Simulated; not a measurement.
**SnS: biaxial against axial strain**

The task, for SnS: strain the cell in the xy plane and along z independently.

Program: an electronic-structure code. Level of theory: DFT LDA, scalar-relativistic, plane waves, PAW. These are calculated values, not measurements.

## (1) The system as given

The structure is cubic, space group Fm-3m (No. 225). Conventional cell: a = 5.800 Å, b = 5.800 Å, c = 5.800 Å, α = 90.00°, β = 90.00°, γ = 90.00°. Around Sn (site symmetry m-3m) lie 6 S at 2.90 Å. Around S (site symmetry m-3m) lie 6 Sn at 2.90 Å.

Coordinates:

```
CELL_PARAMETERS angstrom
0.00000 2.90000 2.90000
2.90000 0.00000 2.90000
2.90000 2.90000 0.00000
ATOMIC_POSITIONS crystal
Sn 0.50000 0.50000 0.50000
S 0.00000 0.00000 0.00000
```

The structure comes from the Crystallography Open Database.

## (2) Probe: one point at the start

File input.yaml:

```yaml
crystal:
  lattice:
    - [0.0, 2.9, 2.9]
    - [2.9, 0.0, 2.9]
    - [2.9, 2.9, 0.0]
  atoms:
    - { symbol: Sn, position: [0.5, 0.5, 0.5] }
    - { symbol: S, position: [0.0, 0.0, 0.0] }
basis:
  ecutwfc: 420
kpoints:
  mp_grid: { grid: [6, 6, 6] }
hamiltonian:
  xc: lda
scf:
  occupations: { method: gaussian, width: 0.1 }
output:
  forces: true
  stress: true
  eigenvalues: true
```

The program printed, cut to the lines that bear on the results:

```text
Warning: RAYON_NUM_THREADS=1 ignored (pool sized by the plan → 1); use --threads N
[...]
Pseudopotentials: kind: paw
Pseudopotential: Sn, paw, valence charge 14, recommended cutoff 420 eV (normal), Sn.paw
Pseudopotential: S, paw, valence charge 6, recommended cutoff 420 eV (normal), S.paw
Functional definition: SPW92
[...]
Crystal: 2 atoms, lattice volume = 48.778 Å³
Basis set: ecut = 420 eV, 941 PW (Γ)
Bands: 14, of which v1, the nominal top of the filled ones, is band 10 counted from 1 (9 counted from 0)
Symmetry: 48 space group operations
Space group: Fm-3m (ITA 225), of the structure as read, at distance tolerance 3.7e-5 Å
k-points: 16 of 216
[...]
SCF iter   1: F=—  HF=-6749.953060 eV  |F-HF|=—  |Δ(HF+E_count)|=         —  Δρ=6.80e-3  dr2=2.95e-2  ethr=1.77e-3  ⟨swp⟩=5.4  Hψ=1239  notcnv=0
[...]
SCF iter   6: F=-6749.941399 eV  HF=-6749.941399 eV  |F-HF|=3.66e-10  |Δ(HF+E_count)|=   1.36e-8  Δρ=9.00e-7  dr2=3.39e-10  ethr=6.41e-11  ⟨swp⟩=2.6  Hψ=884  notcnv=0
[...]
SCF converged after 6 iterations
Free energy (F): -6749.941399 eV
[...]
E sigma→0 (E₀):  -6749.941399 eV
Entropy (-TS):   -0.000000 eV (-0.000 meV/atom)
Fermi energy:    8.591700 eV
[...]
--- Forces (eV/Å), atoms counted from 1 ---
  atom   1  Sn     0.00000000    -0.00000000     0.00000000
  atom   2  S     -0.00000000     0.00000000    -0.00000000
[...]
--- Stress (GPa, compression-positive) ---
       -3.729043       0.000000       0.000000
        0.000000      -3.729043       0.000000
       -0.000000      -0.000000      -3.729043
  P = ⅓ Tr σ = -3.7290 GPa (-37.290 kbar)
--- Band table (eV; the first three rows and the last of 16) ---
  k-point 0: bands = ["-13.1719", "-13.1719", "-13.1719", "-13.1691", "-13.1691", "-5.6242", "3.4071", "5.7847", "5.7847", "5.7847", "13.0499", "13.0499", "13.0499", "14.2574"]
[...]
```


No relaxation comes first: the listed cell is the starting point.

## (3) The reference: the undisturbed cell on the scan's mesh

Edit input.yaml of step 2 so:

```diff
@@ -11,3 +11,3 @@
 kpoints:
-  mp_grid: { grid: [6, 6, 6] }
+  mp_grid: { grid: [8, 8, 8] }
 hamiltonian:
@@ -15,3 +15,3 @@
 scf:
-  occupations: { method: gaussian, width: 0.1 }
+  occupations: { method: gaussian, width: 0.05 }
 output:
```

The program printed, cut to the lines that bear on the results:

```text
Warning: RAYON_NUM_THREADS=1 ignored (pool sized by the plan → 1); use --threads N
[...]
[... 4 set-up lines as earlier in the session ...]
[...]
Crystal: 2 atoms, lattice volume = 48.778 Å³
Basis set: ecut = 420 eV, 941 PW (Γ)
Bands: 14, of which v1, the nominal top of the filled ones, is band 10 counted from 1 (9 counted from 0)
[... 2 set-up lines as earlier in the session ...]
k-points: 29 of 512
[...]
SCF iter   1: F=—  HF=-6749.935287 eV  |F-HF|=—  |Δ(HF+E_count)|=         —  Δρ=6.44e-3  dr2=2.36e-2  ethr=1.77e-3  ⟨swp⟩=5.7  Hψ=2326  notcnv=0
[...]
SCF iter   6: F=-6749.925291 eV  HF=-6749.925291 eV  |F-HF|=1.82e-12  |Δ(HF+E_count)|=   2.86e-8  Δρ=1.46e-6  dr2=6.18e-10  ethr=3.34e-10  ⟨swp⟩=2.7  Hψ=1391  notcnv=0
[...]
SCF converged after 6 iterations
Free energy (F): -6749.925291 eV
[...]
E sigma→0 (E₀):  -6749.925291 eV
Fermi energy:    8.589259 eV
[...]
--- Forces (eV/Å), atoms counted from 1 ---
  atom   1  Sn     0.00000000    -0.00000000    -0.00000000
  atom   2  S     -0.00000000     0.00000000    -0.00000000
[...]
--- Stress (GPa, compression-positive) ---
       -3.371963       0.000000       0.000000
        0.000000      -3.371963      -0.000000
       -0.000000       0.000000      -3.371963
  P = ⅓ Tr σ = -3.3720 GPa (-33.720 kbar)
--- Band table (eV; the first three rows and the last of 29) ---
  k-point 0: bands = ["-13.1651", "-13.1651", "-13.1651", "-13.1619", "-13.1619", "-5.6091", "3.4160", "5.8003", "5.8003", "5.8003", "13.0537", "13.0537", "13.0537", "14.2615"]
[...]
```

It took 2.4 s on 1 thread of an Arm CPU, shared host; peak memory 0.29 GiB.

Reference values: F = -6749.9253 eV; pressure -3.37 GPa; largest force 0.000 eV/Å; gap on the mesh 0.66 eV.

## (4) Setting up biaxial against axial strain

The cell is strained by p along both x and y and by q along z, with fractional coordinates fixed.

## (5) p = -0.080, q = -0.080

Edit input.yaml of step 3 so:

```diff
@@ -2,5 +2,5 @@
   lattice:
-    - [0.0, 2.9, 2.9]
-    - [2.9, 0.0, 2.9]
-    - [2.9, 2.9, 0.0]
+    - [0.0, 2.668, 2.668]
+    - [2.668, 0.0, 2.668]
+    - [2.668, 2.668, 0.0]
   atoms:
```

The program printed, cut to the lines that bear on the results:

```text
Warning: RAYON_NUM_THREADS=1 ignored (pool sized by the plan → 1); use --threads N
[...]
[... 4 set-up lines as earlier in the session ...]
[...]
Crystal: 2 atoms, lattice volume = 37.983 Å³
Basis set: ecut = 420 eV, 725 PW (Γ)
Bands: 14, of which v1, the nominal top of the filled ones, is band 10 counted from 1 (9 counted from 0)
[... 1 set-up line as earlier in the session ...]
Space group: Fm-3m (ITA 225), of the structure as read, at distance tolerance 3.4e-5 Å
k-points: 29 of 512
[...]
SCF iter   1: F=—  HF=-6749.563433 eV  |F-HF|=—  |Δ(HF+E_count)|=         —  Δρ=6.81e-3  dr2=1.22e-2  ethr=1.77e-3  ⟨swp⟩=5.8  Hψ=2349  notcnv=0
[...]
SCF iter   6: F=-6749.556326 eV  HF=-6749.556326 eV  |F-HF|=9.89e-10  |Δ(HF+E_count)|=   1.43e-8  Δρ=1.95e-6  dr2=9.68e-10  ethr=1.67e-10  ⟨swp⟩=3.1  Hψ=1648  notcnv=0
[...]
SCF converged after 6 iterations
Free energy (F): -6749.556326 eV
[...]
E sigma→0 (E₀):  -6749.556326 eV
Fermi energy:    12.854294 eV
[...]
--- Forces (eV/Å), atoms counted from 1 ---
  atom   1  Sn     0.00000000     0.00000000    -0.00000000
  atom   2  S      0.00000000    -0.00000000     0.00000000
[...]
--- Stress (GPa, compression-positive) ---
       18.736525       0.000000      -0.000000
        0.000000      18.736525      -0.000000
       -0.000000       0.000000      18.736525
  P = ⅓ Tr σ = 18.7365 GPa (187.365 kbar)
--- Band table (eV; the first three rows and the last of 29) ---
  k-point 0: bands = ["-9.3413", "-9.3413", "-9.3320", "-9.3320", "-9.3320", "-3.8055", "8.4928", "8.8772", "8.8772", "8.8772", "17.7721", "17.7721", "17.7721", "18.2363"]
[...]
```

It took 2.2 s on 1 thread of an Arm CPU, shared host; peak memory 0.28 GiB.

## (6) At p = -0.080, q = 0.000

Edit input.yaml of step 5 so:

```diff
@@ -2,4 +2,4 @@
   lattice:
-    - [0.0, 2.668, 2.668]
-    - [2.668, 0.0, 2.668]
+    - [0.0, 2.668, 2.9]
+    - [2.668, 0.0, 2.9]
     - [2.668, 2.668, 0.0]
```

The program printed, cut to the lines that bear on the results:

```text
[...]
SCF converged after 6 iterations
Free energy (F): -6749.705789 eV
[...]
E sigma→0 (E₀):  -6749.705770 eV
Entropy (-TS):   -0.000037 eV (-0.019 meV/atom)
Fermi energy:    11.326543 eV
[...]
--- Forces (eV/Å), atoms counted from 1 ---
  atom   1  Sn     0.00000000     0.00000000     0.00000000
  atom   2  S      0.00000000    -0.00000000    -0.00000000
[...]
--- Stress (GPa, compression-positive) ---
       16.097371       0.000000       0.000000
        0.000000      16.097371      -0.000000
        0.000000       0.000000      -1.208489
  P = ⅓ Tr σ = 10.3288 GPa (103.288 kbar)
--- Band table (eV; the first three rows and the last of 59) ---
  k-point 0: bands = ["-10.6970", "-10.6806", "-10.6739", "-10.6722", "-10.6722", "-4.4820", "6.7025", "7.4772", "7.4772", "8.2160", "15.0229", "16.0827", "16.7848", "16.7848"]
[...]
```

Run time: 3.6 s. Hardware: 1 thread of an Arm CPU, shared host; peak memory 0.31 GiB.

## (7) At p = -0.080, q = 0.080

Edit input.yaml of step 6 so:

```diff
@@ -2,4 +2,4 @@
   lattice:
-    - [0.0, 2.668, 2.9]
-    - [2.668, 0.0, 2.9]
+    - [0.0, 2.668, 3.132]
+    - [2.668, 0.0, 3.132]
     - [2.668, 2.668, 0.0]
```

The program printed, cut to the lines that bear on the results:

```text
[...]
SCF converged after 7 iterations
Free energy (F): -6749.610017 eV
[...]
E sigma→0 (E₀):  -6749.609308 eV
Entropy (-TS):   -0.001418 eV (-0.709 meV/atom)
Fermi energy:    10.036337 eV
[...]
--- Forces (eV/Å), atoms counted from 1 ---
  atom   1  Sn     0.00000000     0.00000000    -0.00000000
  atom   2  S     -0.00000000     0.00000000     0.00000000
[...]
--- Stress (GPa, compression-positive) ---
       12.624147       0.000000       0.000000
        0.000000      12.624147       0.000000
        0.000000       0.000000      -6.924835
  P = ⅓ Tr σ = 6.1078 GPa (61.078 kbar)
--- Band table (eV; the first three rows and the last of 59) ---
  k-point 0: bands = ["-11.9081", "-11.8672", "-11.8614", "-11.8614", "-11.8513", "-5.1479", "5.2791", "6.2838", "6.2838", "7.4075", "12.7829", "14.6727", "15.7396", "15.9983"]
[...]
```

It took 4 s on 1 thread of an Arm CPU, shared host; peak memory 0.31 GiB.

## (8) Point p = 0.000, q = -0.080

Edit input.yaml of step 7 so:

```diff
@@ -2,5 +2,5 @@
   lattice:
-    - [0.0, 2.668, 3.132]
-    - [2.668, 0.0, 3.132]
-    - [2.668, 2.668, 0.0]
+    - [0.0, 2.9, 2.668]
+    - [2.9, 0.0, 2.668]
+    - [2.9, 2.9, 0.0]
   atoms:
```

The program printed, cut to the lines that bear on the results:

```text
[...]
SCF converged after 6 iterations
Free energy (F): -6749.830120 eV
[...]
E sigma→0 (E₀):  -6749.830120 eV
Fermi energy:    9.879827 eV
[...]
--- Forces (eV/Å), atoms counted from 1 ---
  atom   1  Sn    -0.00000000    -0.00000000    -0.00000000
  atom   2  S      0.00000000     0.00000000    -0.00000000
[...]
--- Stress (GPa, compression-positive) ---
       -2.299598       0.000000      -0.000000
        0.000000      -2.299598      -0.000000
       -0.000000      -0.000000      13.578970
  P = ⅓ Tr σ = 2.9933 GPa (29.933 kbar)
--- Band table (eV; the first three rows and the last of 59) ---
  k-point 0: bands = ["-11.9614", "-11.9536", "-11.9519", "-11.9491", "-11.9491", "-5.0817", "5.0132", "6.1395", "6.9897", "6.9897", "13.9776", "13.9776", "15.1652", "15.1652"]
[...]
```

Run time: 3.7 s. Hardware: 1 thread of an Arm CPU, shared host; peak memory 0.31 GiB.

## (9) Point p = 0.000, q = 0.080

Edit input.yaml of step 8 so:

```diff
@@ -2,4 +2,4 @@
   lattice:
-    - [0.0, 2.9, 2.668]
-    - [2.9, 0.0, 2.668]
+    - [0.0, 2.9, 3.132]
+    - [2.9, 0.0, 3.132]
     - [2.9, 2.9, 0.0]
```

The program printed, cut to the lines that bear on the results:

```text
[...]
SCF converged after 6 iterations
Free energy (F): -6749.754854 eV
[...]
E sigma→0 (E₀):  -6749.754854 eV
Fermi energy:    7.465061 eV
[...]
--- Forces (eV/Å), atoms counted from 1 ---
  atom   1  Sn     0.00000000     0.00000000     0.00000000
  atom   2  S     -0.00000000     0.00000000     0.00000000
[...]
--- Stress (GPa, compression-positive) ---
       -4.354526       0.000000       0.000000
        0.000000      -4.354526      -0.000000
        0.000000       0.000000      -9.353156
  P = ⅓ Tr σ = -6.0207 GPa (-60.207 kbar)
--- Band table (eV; the first three rows and the last of 59) ---
  k-point 0: bands = ["-14.2428", "-14.2334", "-14.2334", "-14.2128", "-14.2035", "-6.1336", "2.1575", "4.7795", "4.7795", "5.3767", "10.6994", "12.2474", "12.2474", "12.9770"]
[...]
```

Wall time 4.1 s (1 thread of an Arm CPU, shared host); peak memory 0.32 GiB.

## (10) At p = 0.080, q = -0.080

Edit input.yaml of step 9 so:

```diff
@@ -2,5 +2,5 @@
   lattice:
-    - [0.0, 2.9, 3.132]
-    - [2.9, 0.0, 3.132]
-    - [2.9, 2.9, 0.0]
+    - [0.0, 3.132, 2.668]
+    - [3.132, 0.0, 2.668]
+    - [3.132, 3.132, 0.0]
   atoms:
```

The program printed, cut to the lines that bear on the results:

```text
[...]
SCF converged after 6 iterations
Free energy (F): -6749.528201 eV
[...]
E sigma→0 (E₀):  -6749.527994 eV
Entropy (-TS):   -0.000413 eV (-0.207 meV/atom)
Fermi energy:    7.726881 eV
[...]
--- Forces (eV/Å), atoms counted from 1 ---
  atom   1  Sn     0.00000000     0.00000000    -0.00000000
  atom   2  S      0.00000000     0.00000000    -0.00000000
[...]
--- Stress (GPa, compression-positive) ---
       -9.047706       0.000000       0.000000
        0.000000      -9.047706       0.000000
        0.000000       0.000000       8.900046
  P = ⅓ Tr σ = -3.0651 GPa (-30.651 kbar)
--- Band table (eV; the first three rows and the last of 59) ---
  k-point 0: bands = ["-14.1566", "-14.1532", "-14.1187", "-14.1161", "-14.1161", "-6.1947", "2.4149", "3.9489", "5.4730", "5.4730", "10.7572", "10.7572", "13.1506", "13.1506"]
[...]
```

Run time: 4.1 s. Hardware: 1 thread of an Arm CPU, shared host; peak memory 0.32 GiB.

## (11) p = 0.080, q = 0.000

Edit input.yaml of step 10 so:

```diff
@@ -2,4 +2,4 @@
   lattice:
-    - [0.0, 3.132, 2.668]
-    - [3.132, 0.0, 2.668]
+    - [0.0, 3.132, 2.9]
+    - [3.132, 0.0, 2.9]
     - [3.132, 3.132, 0.0]
```

The program printed, cut to the lines that bear on the results:

```text
[...]
SCF converged after 6 iterations
Free energy (F): -6749.552214 eV
[...]
E sigma→0 (E₀):  -6749.552201 eV
Entropy (-TS):   -0.000028 eV (-0.014 meV/atom)
Fermi energy:    6.404970 eV
[...]
--- Forces (eV/Å), atoms counted from 1 ---
  atom   1  Sn     0.00000000     0.00000000     0.00000000
  atom   2  S     -0.00000000     0.00000000     0.00000000
[...]
--- Stress (GPa, compression-positive) ---
       -9.879067       0.000000       0.000000
        0.000000      -9.879067       0.000000
        0.000000       0.000000      -5.329519
  P = ⅓ Tr σ = -8.3626 GPa (-83.626 kbar)
--- Band table (eV; the first three rows and the last of 59) ---
  k-point 0: bands = ["-15.2579", "-15.2539", "-15.2319", "-15.2319", "-15.2171", "-6.6062", "0.9600", "3.7941", "4.4713", "4.4713", "9.8934", "9.8934", "11.5123", "12.3055"]
[...]
```

Wall time 4.3 s (1 thread of an Arm CPU, shared host); peak memory 0.32 GiB.

## (12) At p = 0.080, q = 0.080

Edit input.yaml of step 11 so:

```diff
@@ -2,4 +2,4 @@
   lattice:
-    - [0.0, 3.132, 2.9]
-    - [3.132, 0.0, 2.9]
+    - [0.0, 3.132, 3.132]
+    - [3.132, 0.0, 3.132]
     - [3.132, 3.132, 0.0]
```

The program printed, cut to the lines that bear on the results:

```text
[...]
SCF converged after 7 iterations
Free energy (F): -6749.315859 eV
[...]
E sigma→0 (E₀):  -6749.315846 eV
Entropy (-TS):   -0.000028 eV (-0.014 meV/atom)
Fermi energy:    5.396231 eV
[...]
--- Forces (eV/Å), atoms counted from 1 ---
  atom   1  Sn     0.00000000    -0.00000000    -0.00000000
  atom   2  S     -0.00000000     0.00000000    -0.00000000
[...]
--- Stress (GPa, compression-positive) ---
      -10.308238       0.000000      -0.000000
        0.000000     -10.308238      -0.000000
        0.000000      -0.000000     -10.308238
  P = ⅓ Tr σ = -10.3082 GPa (-103.082 kbar)
--- Band table (eV; the first three rows and the last of 29) ---
  k-point 0: bands = ["-16.2075", "-16.2075", "-16.2075", "-16.1992", "-16.1992", "-7.0250", "-0.1771", "3.5908", "3.5908", "3.5908", "9.1703", "9.1703", "9.1703", "11.6405"]
[...]
```

Wall time 3 s (1 thread of an Arm CPU, shared host); peak memory 0.3 GiB.

## (13) p = -0.080, q = -0.040

Edit input.yaml of step 12 so:

```diff
@@ -2,5 +2,5 @@
   lattice:
-    - [0.0, 3.132, 3.132]
-    - [3.132, 0.0, 3.132]
-    - [3.132, 3.132, 0.0]
+    - [0.0, 2.668, 2.784]
+    - [2.668, 0.0, 2.784]
+    - [2.668, 2.668, 0.0]
   atoms:
```

The program printed, cut to the lines that bear on the results:

```text
[...]
SCF converged after 6 iterations
Free energy (F): -6749.681867 eV
[...]
E sigma→0 (E₀):  -6749.681867 eV
Fermi energy:    12.012477 eV
[...]
--- Forces (eV/Å), atoms counted from 1 ---
  atom   1  Sn     0.00000000     0.00000000     0.00000000
  atom   2  S     -0.00000000     0.00000000     0.00000000
[...]
--- Stress (GPa, compression-positive) ---
       17.390154       0.000000       0.000000
        0.000000      17.390154       0.000000
        0.000000      -0.000000       6.495400
  P = ⅓ Tr σ = 13.7586 GPa (137.586 kbar)
--- Band table (eV; the first three rows and the last of 59) ---
  k-point 0: bands = ["-10.0366", "-10.0302", "-10.0301", "-10.0221", "-10.0221", "-4.1464", "7.5435", "8.1474", "8.1474", "8.5619", "16.4930", "16.8860", "17.2489", "17.2489"]
[...]
```

It took 3.6 s on 1 thread of an Arm CPU, shared host; peak memory 0.31 GiB.

## (14) p = -0.080, q = 0.040

Edit input.yaml of step 13 so:

```diff
@@ -2,4 +2,4 @@
   lattice:
-    - [0.0, 2.668, 2.784]
-    - [2.668, 0.0, 2.784]
+    - [0.0, 2.668, 3.016]
+    - [2.668, 0.0, 3.016]
     - [2.668, 2.668, 0.0]
```

The program printed, cut to the lines that bear on the results:

```text
Warning: RAYON_NUM_THREADS=1 ignored (pool sized by the plan → 1); use --threads N
[...]
[... 4 set-up lines as earlier in the session ...]
[...]
Crystal: 2 atoms, lattice volume = 42.937 Å³
Basis set: ecut = 420 eV, 815 PW (Γ)
Bands: 14, of which v1, the nominal top of the filled ones, is band 10 counted from 1 (9 counted from 0)
Symmetry: 16 space group operations
Space group: I4/mmm (ITA 139), of the structure as read, at distance tolerance 3.5e-5 Å
k-points: 59 of 512
[...]
SCF iter   1: F=—  HF=-6749.680314 eV  |F-HF|=—  |Δ(HF+E_count)|=         —  Δρ=6.39e-3  dr2=1.52e-2  ethr=1.77e-3  ⟨swp⟩=5.9  Hψ=4840  notcnv=0
[...]
SCF iter   6: F=-6749.672174 eV  HF=-6749.672174 eV  |F-HF|=7.05e-9  |Δ(HF+E_count)|=   9.53e-9  Δρ=4.48e-6  dr2=6.67e-9  ethr=1.30e-10  ⟨swp⟩=2.6  Hψ=3079  notcnv=0
[...]
SCF converged after 6 iterations
Free energy (F): -6749.672174 eV
[...]
E sigma→0 (E₀):  -6749.671602 eV
Entropy (-TS):   -0.001145 eV (-0.572 meV/atom)
Fermi energy:    10.682275 eV
[...]
--- Forces (eV/Å), atoms counted from 1 ---
  atom   1  Sn     0.00000000     0.00000000     0.00000000
  atom   2  S      0.00000000     0.00000000    -0.00000000
[...]
--- Stress (GPa, compression-positive) ---
       14.217091       0.000000       0.000000
        0.000000      14.217091       0.000000
        0.000000       0.000000      -4.882822
  P = ⅓ Tr σ = 7.8505 GPa (78.505 kbar)
--- Band table (eV; the first three rows and the last of 59) ---
  k-point 0: bands = ["-11.3256", "-11.2991", "-11.2897", "-11.2897", "-11.2870", "-4.8161", "5.9508", "6.8563", "6.8563", "7.8351", "13.7957", "15.3450", "16.3716", "16.3716"]
[...]
```

Run time: 3.7 s. Hardware: 1 thread of an Arm CPU, shared host; peak memory 0.31 GiB.

## (15) Point p = -0.040, q = -0.080

Edit input.yaml of step 14 so:

```diff
@@ -2,5 +2,5 @@
   lattice:
-    - [0.0, 2.668, 3.016]
-    - [2.668, 0.0, 3.016]
-    - [2.668, 2.668, 0.0]
+    - [0.0, 2.784, 2.668]
+    - [2.784, 0.0, 2.668]
+    - [2.784, 2.784, 0.0]
   atoms:
```

The program printed, cut to the lines that bear on the results:

```text
Warning: RAYON_NUM_THREADS=1 ignored (pool sized by the plan → 1); use --threads N
[...]
[... 4 set-up lines as earlier in the session ...]
[...]
Crystal: 2 atoms, lattice volume = 41.358 Å³
Basis set: ecut = 420 eV, 829 PW (Γ)
Bands: 14, of which v1, the nominal top of the filled ones, is band 10 counted from 1 (9 counted from 0)
[... 2 set-up lines as earlier in the session ...]
k-points: 59 of 512
[...]
SCF iter   1: F=—  HF=-6749.810734 eV  |F-HF|=—  |Δ(HF+E_count)|=         —  Δρ=6.92e-3  dr2=1.89e-2  ethr=1.77e-3  ⟨swp⟩=5.9  Hψ=4822  notcnv=0
[...]
SCF iter   6: F=-6749.801455 eV  HF=-6749.801455 eV  |F-HF|=2.04e-10  |Δ(HF+E_count)|=   2.92e-8  Δρ=2.05e-6  dr2=5.37e-10  ethr=5.00e-10  ⟨swp⟩=6.0  Hψ=3804  notcnv=0
[...]
SCF converged after 6 iterations
Free energy (F): -6749.801455 eV
[...]
E sigma→0 (E₀):  -6749.801455 eV
Fermi energy:    11.221044 eV
[...]
--- Forces (eV/Å), atoms counted from 1 ---
  atom   1  Sn     0.00000000    -0.00000000    -0.00000000
  atom   2  S      0.00000000    -0.00000000     0.00000000
[...]
--- Stress (GPa, compression-positive) ---
        5.659792       0.000000      -0.000000
        0.000000       5.659792      -0.000000
       -0.000000      -0.000000      16.040038
  P = ⅓ Tr σ = 9.1199 GPa (91.199 kbar)
--- Band table (eV; the first three rows and the last of 59) ---
  k-point 0: bands = ["-10.7063", "-10.7046", "-10.7007", "-10.7007", "-10.6968", "-4.4673", "6.6221", "7.4335", "7.8772", "7.8772", "15.9572", "15.9572", "16.3817", "16.3817"]
[...]
```

Wall time 3.6 s (1 thread of an Arm CPU, shared host); peak memory 0.31 GiB.

## (16) p = -0.040, q = 0.000

Edit input.yaml of step 15 so:

```diff
@@ -2,4 +2,4 @@
   lattice:
-    - [0.0, 2.784, 2.668]
-    - [2.784, 0.0, 2.668]
+    - [0.0, 2.784, 2.9]
+    - [2.784, 0.0, 2.9]
     - [2.784, 2.784, 0.0]
```

The program printed, cut to the lines that bear on the results:

```text
[...]
SCF converged after 6 iterations
Free energy (F): -6749.925140 eV
[...]
E sigma→0 (E₀):  -6749.925140 eV
Fermi energy:    9.825540 eV
[...]
--- Forces (eV/Å), atoms counted from 1 ---
  atom   1  Sn     0.00000000     0.00000000     0.00000000
  atom   2  S      0.00000000     0.00000000    -0.00000000
[...]
--- Stress (GPa, compression-positive) ---
        4.064901       0.000000       0.000000
        0.000000       4.064901       0.000000
        0.000000       0.000000      -2.338456
  P = ⅓ Tr σ = 1.9304 GPa (19.304 kbar)
--- Band table (eV; the first three rows and the last of 59) ---
  k-point 0: bands = ["-11.9819", "-11.9749", "-11.9749", "-11.9719", "-11.9680", "-5.0646", "4.9364", "6.5867", "6.5867", "6.9571", "13.9674", "14.9839", "14.9839", "15.1131"]
[...]
```

It took 3.8 s on 1 thread of an Arm CPU, shared host; peak memory 0.31 GiB.

[end of part 1 of 2]
